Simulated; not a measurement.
# BaTiO3: how settings move the results

Aim, for BaTiO3: test the length of the Broyden history, then test the mixing preconditioner.

Computed with an electronic-structure code (DFT r2SCAN, scalar-relativistic, plane waves, PAW, unless a step's input says otherwise).

3 further runs of the same task are left out: 1 for a broken database entry, 1 that didn't finish, 1 set aside as unsound or not needed. Runs told in other sessions of the task aren't counted.

## (1) The system as given

The structure is trigonal, space group R3m (No. 160). The conventional cell has a = 5.655 Å, b = 5.655 Å, c = 6.953 Å, α = 90.00°, β = 90.00°, γ = 120.00°. Around Ba (site symmetry 3m) lie 12 O at 2.79 to 2.88 Å. Ti (site symmetry 3m) has 6 O at 1.88 to 2.14 Å in its first shell of neighbours. 

Coordinates:

```
Ba Ti O
1.0
     2.82767    1.63255    2.31773
    -2.82767    1.63255    2.31773
     0.00000   -3.26511    2.31773
Ba Ti O
1 1 3
Direct
  0.00000 0.00000 0.00000
  0.51400 0.51400 0.51400
  0.49160 0.49160 0.98150
  0.49160 0.98150 0.49160
  0.98150 0.49160 0.49160
```

Source of the structure: the Crystallography Open Database. It is taken as it stands there.

## (2) The base input

Input file input.yaml:

```yaml
crystal:
  lattice:
    - [2.8276681575, 1.6325549719, 2.317731608]
    - [-2.8276681575, 1.6325549719, 2.317731608]
    - [0.0, -3.2651099438, 2.317731608]
  atoms:
    - { symbol: Ba, position: [0.0, 0.0, 0.0] }
    - { symbol: Ti, position: [0.514, 0.514, 0.514] }
    - { symbol: O, position: [0.4916, 0.4916, 0.9815] }
    - { symbol: O, position: [0.4916, 0.9815, 0.4916] }
    - { symbol: O, position: [0.9815, 0.4916, 0.4916] }
basis:
  ecutwfc: 500
kpoints:
  mp_grid: { grid: [6, 6, 6] }
hamiltonian:
  xc: r2scan
scf:
  occupations: { method: gaussian, width: 0.02 }
output:
  forces: true
  stress: true
  eigenvalues: true
  populations: true
```


## (3) Length of the Broyden history set to 1

input.yaml: that of step 2 with these lines changed.

```diff
@@ -19,2 +19,6 @@
   occupations: { method: gaussian, width: 0.02 }
+  mixing: { ndim: 1, algorithm: broyden }
+  max_iter: 120
+  lower_state_search: "off"
+  initial_density: { chi_scale: 0, normalization: atom }
 output:
@@ -23,2 +27 @@
   eigenvalues: true
-  populations: true
```

Run with:

```bash
$ dft run input.yaml --threads 1 --pin off --max-ram 2560MiB --backend cpu --events-out ev --progress --plain --runs-dir out
```

Output (excerpt; [...] marks lines left out):

```text
Warning: RAYON_NUM_THREADS=1 ignored (pool sized by the plan → 1); use --threads N
[...]
Pseudopotentials: kind: paw
Pseudopotential: Ba, paw, valence charge 10, recommended cutoff 500 eV (meta_gga), Ba.paw
Pseudopotential: Ti, paw, valence charge 12, recommended cutoff 500 eV (meta_gga), Ti.paw
Pseudopotential: O, paw, valence charge 6, recommended cutoff 500 eV (meta_gga), O.paw
Functional definition: r2SCAN
[...]
Crystal: 5 atoms, lattice volume = 64.196 Å³
Basis set: ecut = 500 eV, 1647 PW (Γ), exchange–correlation on 120×120×120 points (64 copies of the dense FFT grid, shifted against one another)
Bands: 25, of which v1, the nominal top of the filled ones, is band 20 counted from 1 (19 counted from 0)
Symmetry: 6 space group operations
Space group: R3m (ITA 160), of the structure as read, at distance tolerance 4.0e-5 Å
k-points: 32 of 216 (time reversal used)
[...]
SCF iter   1: F=-10168.393201 eV  HF=-10189.908102 eV  |F-HF|=2.15e1  |Δ(HF+E_count)|=         —  Δρ=1.89e-1  dr2=2.55e1  dr2_τ=1.85e0  ethr=3.10e-3  ⟨swp⟩=6.3  Hψ=3822  notcnv=0
[...]
SCF iter  17: F=-10183.830682 eV  HF=-10183.830682 eV  |F-HF|=1.52e-8  |Δ(HF+E_count)|=   8.34e-8  Δρ=9.79e-6  dr2=5.42e-8  dr2_τ=4.72e-9  ethr=2.50e-10  ⟨swp⟩=10.5  Hψ=3637  notcnv=0
[...]
SCF converged after 17 iterations
Stability not checked: this state was not tested for a lower state beside it, because the mixer in use, unlike msr1, does not test its closes by its own steps (another_mixer; see scf.mixing.algorithm and scf.lower_state_search)
Free energy (F): -10183.830682 eV
[...]
E sigma→0 (E₀):  -10183.830682 eV
Fermi energy:    11.306875 eV
[...]
--- Forces (eV/Å), atoms counted from 1 ---
  atom   1  Ba     0.00000000    -0.00000000     0.08864529
  atom   2  Ti    -0.00000000     0.00000000    -0.01250845
  atom   3  O      0.00000000    -0.10392356    -0.02541190
  atom   4  O     -0.09000044     0.05196178    -0.02541190
  atom   5  O      0.09000044     0.05196178    -0.02541190
[...]
--- Stress (GPa, compression-positive) ---
        1.928797      -0.000000      -0.000000
       -0.000000       1.928797      -0.000000
       -0.000000      -0.000000       1.770910
  P = ⅓ Tr σ = 1.8762 GPa (18.762 kbar)
--- Band table (eV; the first three rows and the last of 32) ---
  k-point 0: bands = ["-48.5757", "-23.7684", "-23.7684", "-23.7657", "-15.3713", "-7.8342", "-7.2146", "-7.2146", "-0.1461", "-0.1461", "-0.1453", "7.6826", "7.6826", "7.6910", "8.5880", "8.5880", "8.8072", "9.4560", "9.5660", "9.5660", "12.6915", "12.6915", "12.8158", "14.7691", "14.7691"]
[...]
```

Run time: 37 s. Hardware: 1 thread of Intel Xeon at 2.50GHz (Skylake/Cascade Lake), shared host; peak memory 0.46 GiB.

This run gives -2036.7661 eV/atom at zero smearing, pressure 1.88 GPa, largest force 0.107 eV/Å and a gap of 2.77 eV on the mesh.

## (4) Length of the Broyden history set to 3

input.yaml: that of step 3 with these lines changed.

```diff
@@ -19,3 +19,3 @@
   occupations: { method: gaussian, width: 0.02 }
-  mixing: { ndim: 1, algorithm: broyden }
+  mixing: { ndim: 3, algorithm: broyden }
   max_iter: 120
```

Run with:

```bash
$ dft run input.yaml --threads 1 --pin off --max-ram 2560MiB --backend cpu --events-out ev --progress --plain --runs-dir out
```

Output (excerpt; [...] marks lines left out):

```text
Warning: RAYON_NUM_THREADS=1 ignored (pool sized by the plan → 1); use --threads N
[...]
[... 5 set-up lines as earlier in the session ...]
[...]
Crystal: 5 atoms, lattice volume = 64.196 Å³
Basis set: ecut = 500 eV, 1647 PW (Γ), exchange–correlation on 120×120×120 points (64 copies of the dense FFT grid, shifted against one another)
Bands: 25, of which v1, the nominal top of the filled ones, is band 20 counted from 1 (19 counted from 0)
[... 2 set-up lines as earlier in the session ...]
k-points: 32 of 216 (time reversal used)
[...]
SCF converged after 10 iterations
Stability not checked: this state was not tested for a lower state beside it, because the mixer in use, unlike msr1, does not test its closes by its own steps (another_mixer; see scf.mixing.algorithm and scf.lower_state_search)
Free energy (F): -10183.830682 eV
[...]
E sigma→0 (E₀):  -10183.830682 eV
Fermi energy:    11.306914 eV
[...]
--- Forces (eV/Å), atoms counted from 1 ---
  atom   1  Ba     0.00000000    -0.00000000     0.08862787
  atom   2  Ti     0.00000000     0.00000000    -0.01241309
  atom   3  O      0.00000000    -0.10384949    -0.02548770
  atom   4  O     -0.08993629     0.05192474    -0.02548770
  atom   5  O      0.08993629     0.05192474    -0.02548770
[...]
--- Stress (GPa, compression-positive) ---
        1.928406      -0.000000      -0.000000
       -0.000000       1.928406      -0.000000
       -0.000000      -0.000000       1.770519
  P = ⅓ Tr σ = 1.8758 GPa (18.758 kbar)
--- Band table (eV; the first three rows and the last of 32) ---
[... band rows left out ...]
[...]
```

Wall time 30 s (1 thread of Intel Xeon at 2.50GHz (Skylake/Cascade Lake), shared host); peak memory 0.45 GiB.

This run gives -2036.7661 eV/atom at zero smearing, pressure 1.88 GPa, largest force 0.107 eV/Å and a gap of 2.77 eV on the mesh.

## (5) Length of the Broyden history set to 5

input.yaml: that of step 4 with these lines changed.

```diff
@@ -19,3 +19,3 @@
   occupations: { method: gaussian, width: 0.02 }
-  mixing: { ndim: 3, algorithm: broyden }
+  mixing: { ndim: 5, algorithm: broyden }
   max_iter: 120
```

Run with:

```bash
$ dft run input.yaml --threads 1 --pin off --max-ram 2560MiB --backend cpu --events-out ev --progress --plain --runs-dir out
```

Output (excerpt; [...] marks lines left out):

```text
Warning: RAYON_NUM_THREADS=1 ignored (pool sized by the plan → 1); use --threads N
[...]
[... 5 set-up lines as earlier in the session ...]
[...]
Crystal: 5 atoms, lattice volume = 64.196 Å³
Basis set: ecut = 500 eV, 1647 PW (Γ), exchange–correlation on 120×120×120 points (64 copies of the dense FFT grid, shifted against one another)
Bands: 25, of which v1, the nominal top of the filled ones, is band 20 counted from 1 (19 counted from 0)
[... 2 set-up lines as earlier in the session ...]
k-points: 32 of 216 (time reversal used)
[...]
SCF converged after 10 iterations
Stability not checked: this state was not tested for a lower state beside it, because the mixer in use, unlike msr1, does not test its closes by its own steps (another_mixer; see scf.mixing.algorithm and scf.lower_state_search)
Free energy (F): -10183.830682 eV
[...]
E sigma→0 (E₀):  -10183.830682 eV
Fermi energy:    11.306904 eV
[...]
--- Forces (eV/Å), atoms counted from 1 ---
  atom   1  Ba     0.00000000    -0.00000000     0.08863490
  atom   2  Ti     0.00000000     0.00000000    -0.01249983
  atom   3  O      0.00000000    -0.10389649    -0.02544011
  atom   4  O     -0.08997700     0.05194824    -0.02544011
  atom   5  O      0.08997700     0.05194824    -0.02544011
[...]
--- Stress (GPa, compression-positive) ---
        1.928729      -0.000000      -0.000000
       -0.000000       1.928729      -0.000000
       -0.000000      -0.000000       1.770816
  P = ⅓ Tr σ = 1.8761 GPa (18.761 kbar)
--- Band table (eV; the first three rows and the last of 32) ---
[... band rows left out ...]
[...]
```

It took 29 s on 1 thread of Intel Xeon at 2.50GHz (Skylake/Cascade Lake), shared host; peak memory 0.46 GiB.

This run gives -2036.7661 eV/atom at zero smearing, pressure 1.88 GPa, largest force 0.107 eV/Å and a gap of 2.77 eV on the mesh.

## (6) Length of the Broyden history: 8

input.yaml: that of step 5 with these lines changed.

```diff
@@ -19,3 +19,3 @@
   occupations: { method: gaussian, width: 0.02 }
-  mixing: { ndim: 5, algorithm: broyden }
+  mixing: { ndim: 8, algorithm: broyden }
   max_iter: 120
```

Run with:

```bash
$ dft run input.yaml --threads 1 --pin off --max-ram 2560MiB --backend cpu --events-out ev --progress --plain --runs-dir out
```

Output (excerpt; [...] marks lines left out):

```text
Warning: RAYON_NUM_THREADS=1 ignored (pool sized by the plan → 1); use --threads N
[...]
[... 5 set-up lines as earlier in the session ...]
[...]
Crystal: 5 atoms, lattice volume = 64.196 Å³
Basis set: ecut = 500 eV, 1647 PW (Γ), exchange–correlation on 120×120×120 points (64 copies of the dense FFT grid, shifted against one another)
Bands: 25, of which v1, the nominal top of the filled ones, is band 20 counted from 1 (19 counted from 0)
[... 2 set-up lines as earlier in the session ...]
k-points: 32 of 216 (time reversal used)
[...]
SCF converged after 10 iterations
Stability not checked: this state was not tested for a lower state beside it, because the mixer in use, unlike msr1, does not test its closes by its own steps (another_mixer; see scf.mixing.algorithm and scf.lower_state_search)
Free energy (F): -10183.830682 eV
[...]
E sigma→0 (E₀):  -10183.830682 eV
Fermi energy:    11.306870 eV
[...]
--- Forces (eV/Å), atoms counted from 1 ---
  atom   1  Ba     0.00000000    -0.00000000     0.08862157
  atom   2  Ti    -0.00000000     0.00000000    -0.01239887
  atom   3  O      0.00000000    -0.10383821    -0.02548169
  atom   4  O     -0.08992653     0.05191911    -0.02548169
  atom   5  O      0.08992653     0.05191911    -0.02548169
[...]
--- Stress (GPa, compression-positive) ---
        1.928414      -0.000000      -0.000000
       -0.000000       1.928414      -0.000000
       -0.000000      -0.000000       1.770534
  P = ⅓ Tr σ = 1.8758 GPa (18.758 kbar)
--- Band table (eV; the first three rows and the last of 32) ---
[... band rows left out ...]
[...]
```

Wall time 30 s (1 thread of Intel Xeon at 2.50GHz (Skylake/Cascade Lake), shared host); peak memory 0.46 GiB.

Read-out: -2036.7661 eV/atom at zero smearing, pressure 1.88 GPa, largest force 0.107 eV/Å and a gap of 2.77 eV on the mesh.

## (7) Summary: the length of the Broyden history

Each run starts from the atoms' densities, without the program's better default start. The mixer is switched to Broyden's for this series.

```csv
length of the Broyden history,converged,SCF cycles,energy above the lowest (meV/atom),CPU time
1,yes,17,0.00,37 s
3,yes,10,0.00,30 s
5,yes,10,0.00,28 s
8,yes,10,0.00,30 s
```

The times were taken beside other jobs on the same host; read them as orders of magnitude.

Residual dr2 (eV) at cycles 1, 3, 5 and 9:

```csv
length of the Broyden history,1,3,5,9
1,2.6e+01,5.4e-01,3.8e-02,3.6e-04
3,2.6e+01,5.4e-01,6.2e-03,3.1e-07
5,2.6e+01,5.4e-01,6.2e-03,2.3e-07
8,2.6e+01,5.4e-01,6.2e-03,1.6e-07
```

## (8) Mixing preconditioner set to none

input.yaml: that of step 6 with these lines changed.

```diff
@@ -19,3 +19,3 @@
   occupations: { method: gaussian, width: 0.02 }
-  mixing: { ndim: 8, algorithm: broyden }
+  mixing: { preconditioner: none }
   max_iter: 120
```

Run with:

```bash
$ dft run input.yaml --threads 1 --pin off --max-ram 2560MiB --backend cpu --events-out ev --progress --plain --runs-dir out
```

Output (excerpt; [...] marks lines left out):

```text
Warning: RAYON_NUM_THREADS=1 ignored (pool sized by the plan → 1); use --threads N
[...]
[... 5 set-up lines as earlier in the session ...]
[...]
Crystal: 5 atoms, lattice volume = 64.196 Å³
Basis set: ecut = 500 eV, 1647 PW (Γ), exchange–correlation on 120×120×120 points (64 copies of the dense FFT grid, shifted against one another)
Bands: 25, of which v1, the nominal top of the filled ones, is band 20 counted from 1 (19 counted from 0)
[... 2 set-up lines as earlier in the session ...]
k-points: 32 of 216 (time reversal used)
[...]
SCF iter  12: F=-10183.830682 eV  HF=-10183.830682 eV  |F-HF|=8.91e-11  |Δ(HF+E_count)|=   4.62e-9  Δρ=6.30e-7  dr2=1.69e-10  dr2_τ=2.14e-11  ethr=1.70e-11  ⟨swp⟩=1.0  Hψ=2338  notcnv=0
[...]
SCF converged after 12 iterations
Free energy (F): -10183.830682 eV
[...]
E sigma→0 (E₀):  -10183.830682 eV
Fermi energy:    11.306918 eV
[...]
--- Forces (eV/Å), atoms counted from 1 ---
  atom   1  Ba     0.00000000    -0.00000000     0.08863436
  atom   2  Ti     0.00000000     0.00000000    -0.01248327
  atom   3  O      0.00000000    -0.10390205    -0.02542412
  atom   4  O     -0.08998182     0.05195103    -0.02542412
  atom   5  O      0.08998182     0.05195103    -0.02542412
[...]
--- Stress (GPa, compression-positive) ---
        1.928704      -0.000000      -0.000000
       -0.000000       1.928704      -0.000000
       -0.000000      -0.000000       1.770776
  P = ⅓ Tr σ = 1.8761 GPa (18.761 kbar)
--- Band table (eV; the first three rows and the last of 32) ---
[... band rows left out ...]
[...]
```

Run time: 37 s. Hardware: 1 thread of Intel Xeon at 2.50GHz (Skylake/Cascade Lake), shared host; peak memory 0.46 GiB.

Result: -2036.7661 eV/atom at zero smearing, pressure 1.88 GPa, largest force 0.107 eV/Å and a gap of 2.77 eV on the mesh.

## (9) Mixing preconditioner: kerker

input.yaml: that of step 8 with these lines changed.

```diff
@@ -19,3 +19,3 @@
   occupations: { method: gaussian, width: 0.02 }
-  mixing: { preconditioner: none }
+  mixing: { preconditioner: kerker }
   max_iter: 120
```

Run with:

```bash
$ dft run input.yaml --threads 1 --pin off --max-ram 2560MiB --backend cpu --events-out ev --progress --plain --runs-dir out
```

Output (excerpt; [...] marks lines left out):

```text
Warning: RAYON_NUM_THREADS=1 ignored (pool sized by the plan → 1); use --threads N
[...]
[... 5 set-up lines as earlier in the session ...]
[...]
Crystal: 5 atoms, lattice volume = 64.196 Å³
Basis set: ecut = 500 eV, 1647 PW (Γ), exchange–correlation on 120×120×120 points (64 copies of the dense FFT grid, shifted against one another)
Bands: 25, of which v1, the nominal top of the filled ones, is band 20 counted from 1 (19 counted from 0)
[... 2 set-up lines as earlier in the session ...]
k-points: 32 of 216 (time reversal used)
[...]
SCF iter   9: F=-10183.830682 eV  HF=-10183.830682 eV  |F-HF|=2.69e-8  |Δ(HF+E_count)|=   1.62e-8  Δρ=9.60e-6  dr2=7.47e-8  dr2_τ=4.43e-9  ethr=2.50e-10  ⟨swp⟩=9.6  Hψ=4744  notcnv=0
[...]
SCF converged after 9 iterations
Free energy (F): -10183.830682 eV
[...]
E sigma→0 (E₀):  -10183.830682 eV
Fermi energy:    11.306842 eV
[...]
--- Forces (eV/Å), atoms counted from 1 ---
  atom   1  Ba     0.00000000    -0.00000000     0.08874367
  atom   2  Ti     0.00000000     0.00000000    -0.01253049
  atom   3  O      0.00000000    -0.10412297    -0.02542435
  atom   4  O     -0.09017313     0.05206148    -0.02542435
  atom   5  O      0.09017313     0.05206148    -0.02542435
[...]
--- Stress (GPa, compression-positive) ---
        1.928978      -0.000000      -0.000000
       -0.000000       1.928978      -0.000000
       -0.000000      -0.000000       1.771038
  P = ⅓ Tr σ = 1.8763 GPa (18.763 kbar)
--- Band table (eV; the first three rows and the last of 32) ---
[... band rows left out ...]
[...]
```

Wall time 28 s (1 thread of Intel Xeon at 2.50GHz (Skylake/Cascade Lake), shared host); peak memory 0.47 GiB.

Result: -2036.7661 eV/atom at zero smearing, pressure 1.88 GPa, largest force 0.107 eV/Å and a gap of 2.77 eV on the mesh.

## (10) Mixing preconditioner set to kerker-dos

input.yaml: that of step 9 with these lines changed.

```diff
@@ -19,3 +19,3 @@
   occupations: { method: gaussian, width: 0.02 }
-  mixing: { preconditioner: kerker }
+  mixing: { preconditioner: kerker_dos }
   max_iter: 120
```

Run with:

```bash
$ dft run input.yaml --threads 1 --pin off --max-ram 2560MiB --backend cpu --events-out ev --progress --plain --runs-dir out
```

Output (excerpt; [...] marks lines left out):

```text
Warning: RAYON_NUM_THREADS=1 ignored (pool sized by the plan → 1); use --threads N
[...]
[... 5 set-up lines as earlier in the session ...]
[...]
Crystal: 5 atoms, lattice volume = 64.196 Å³
Basis set: ecut = 500 eV, 1647 PW (Γ), exchange–correlation on 120×120×120 points (64 copies of the dense FFT grid, shifted against one another)
Bands: 25, of which v1, the nominal top of the filled ones, is band 20 counted from 1 (19 counted from 0)
[... 2 set-up lines as earlier in the session ...]
k-points: 32 of 216 (time reversal used)
[...]
SCF iter  11: F=-10183.830682 eV  HF=-10183.830682 eV  |F-HF|=7.56e-9  |Δ(HF+E_count)|=   2.94e-9  Δρ=3.29e-6  dr2=9.80e-9  dr2_τ=3.03e-10  ethr=1.11e-10  ⟨swp⟩=2.0  Hψ=2885  notcnv=0
[...]
SCF converged after 11 iterations
Free energy (F): -10183.830682 eV
[...]
E sigma→0 (E₀):  -10183.830682 eV
Fermi energy:    11.306884 eV
[...]
--- Forces (eV/Å), atoms counted from 1 ---
  atom   1  Ba     0.00000000    -0.00000000     0.08861591
  atom   2  Ti     0.00000000     0.00000000    -0.01242270
  atom   3  O      0.00000000    -0.10385722    -0.02546304
  atom   4  O     -0.08994299     0.05192861    -0.02546304
  atom   5  O      0.08994299     0.05192861    -0.02546304
[...]
--- Stress (GPa, compression-positive) ---
        1.928522      -0.000000      -0.000000
       -0.000000       1.928522      -0.000000
       -0.000000      -0.000000       1.770628
  P = ⅓ Tr σ = 1.8759 GPa (18.759 kbar)
--- Band table (eV; the first three rows and the last of 32) ---
[... band rows left out ...]
[...]
```

Run time: 38 s. Hardware: 1 thread of Intel Xeon at 2.50GHz (Skylake/Cascade Lake), shared host; peak memory 0.47 GiB.

Result: -2036.7661 eV/atom at zero smearing, pressure 1.88 GPa, largest force 0.107 eV/Å and a gap of 2.77 eV on the mesh.

## (11) Mixing preconditioner set to ldos

input.yaml: that of step 10 with these lines changed.

```diff
@@ -19,3 +19,3 @@
   occupations: { method: gaussian, width: 0.02 }
-  mixing: { preconditioner: kerker_dos }
+  mixing: { preconditioner: ldos }
   max_iter: 120
```

Run with:

```bash
$ dft run input.yaml --threads 1 --pin off --max-ram 2560MiB --backend cpu --events-out ev --progress --plain --runs-dir out
```

Output (excerpt; [...] marks lines left out):

```text
Warning: RAYON_NUM_THREADS=1 ignored (pool sized by the plan → 1); use --threads N
[...]
[... 5 set-up lines as earlier in the session ...]
[...]
Crystal: 5 atoms, lattice volume = 64.196 Å³
Basis set: ecut = 500 eV, 1647 PW (Γ), exchange–correlation on 120×120×120 points (64 copies of the dense FFT grid, shifted against one another)
Bands: 25, of which v1, the nominal top of the filled ones, is band 20 counted from 1 (19 counted from 0)
[... 2 set-up lines as earlier in the session ...]
k-points: 32 of 216 (time reversal used)
[...]
SCF iter  11: F=-10183.830682 eV  HF=-10183.830682 eV  |F-HF|=6.55e-11  |Δ(HF+E_count)|=   3.89e-9  Δρ=1.36e-6  dr2=7.05e-10  dr2_τ=1.11e-10  ethr=6.12e-11  ⟨swp⟩=2.0  Hψ=2591  notcnv=0
[...]
SCF converged after 11 iterations
Free energy (F): -10183.830682 eV
[...]
E sigma→0 (E₀):  -10183.830682 eV
Fermi energy:    11.306919 eV
[...]
--- Forces (eV/Å), atoms counted from 1 ---
  atom   1  Ba     0.00000000    -0.00000000     0.08862612
  atom   2  Ti    -0.00000000     0.00000000    -0.01249950
  atom   3  O      0.00000000    -0.10391171    -0.02542624
  atom   4  O     -0.08999018     0.05195585    -0.02542624
  atom   5  O      0.08999018     0.05195585    -0.02542624
[...]
--- Stress (GPa, compression-positive) ---
        1.928734      -0.000000      -0.000000
       -0.000000       1.928734      -0.000000
       -0.000000      -0.000000       1.770815
  P = ⅓ Tr σ = 1.8761 GPa (18.761 kbar)
--- Band table (eV; the first three rows and the last of 32) ---
[... band rows left out ...]
[...]
```

It took 36 s on 1 thread of Intel Xeon at 2.50GHz (Skylake/Cascade Lake), shared host; peak memory 0.47 GiB.

This run gives -2036.7661 eV/atom at zero smearing, pressure 1.88 GPa, largest force 0.107 eV/Å and a gap of 2.77 eV on the mesh.

## (12) What the mixing preconditioner changes

Each run starts from the atoms' densities, without the program's better default start.

```csv
mixing preconditioner,converged,SCF cycles,energy above the lowest (meV/atom),CPU time
none,yes,12,0.00,36 s
kerker,yes,9,0.00,28 s
kerker-dos,yes,11,0.00,38 s
ldos,yes,11,0.00,36 s
```

CPU times come from a shared host, so they are rough.

Residual dr2 (eV) at cycles 1, 3, 5 and 9:

```csv
mixing preconditioner,1,3,5,9
none,2.6e+01,5.8e+00,1.3e+00,1.0e-03
kerker,2.6e+01,3.7e-01,5.8e-03,7.5e-08
kerker-dos,2.6e+01,4.1e+00,5.3e-03,6.0e-05
ldos,2.6e+01,8.3e+00,5.8e-01,8.1e-06
```

## (13) Summary of results

```
                                    quantity               value
fewest cycles, length of the Broyden history  10 with 3, 5 and 8
        fewest cycles, mixing preconditioner       9 with kerker
```

**Reading.** Cycles by length of the Broyden history: 10 for 3, 5 and 8, up to 17 for 1. All converged runs end on the same energy: here the setting changes the path, not the answer. Cycles by mixing preconditioner: 9 for kerker, up to 12 for none.
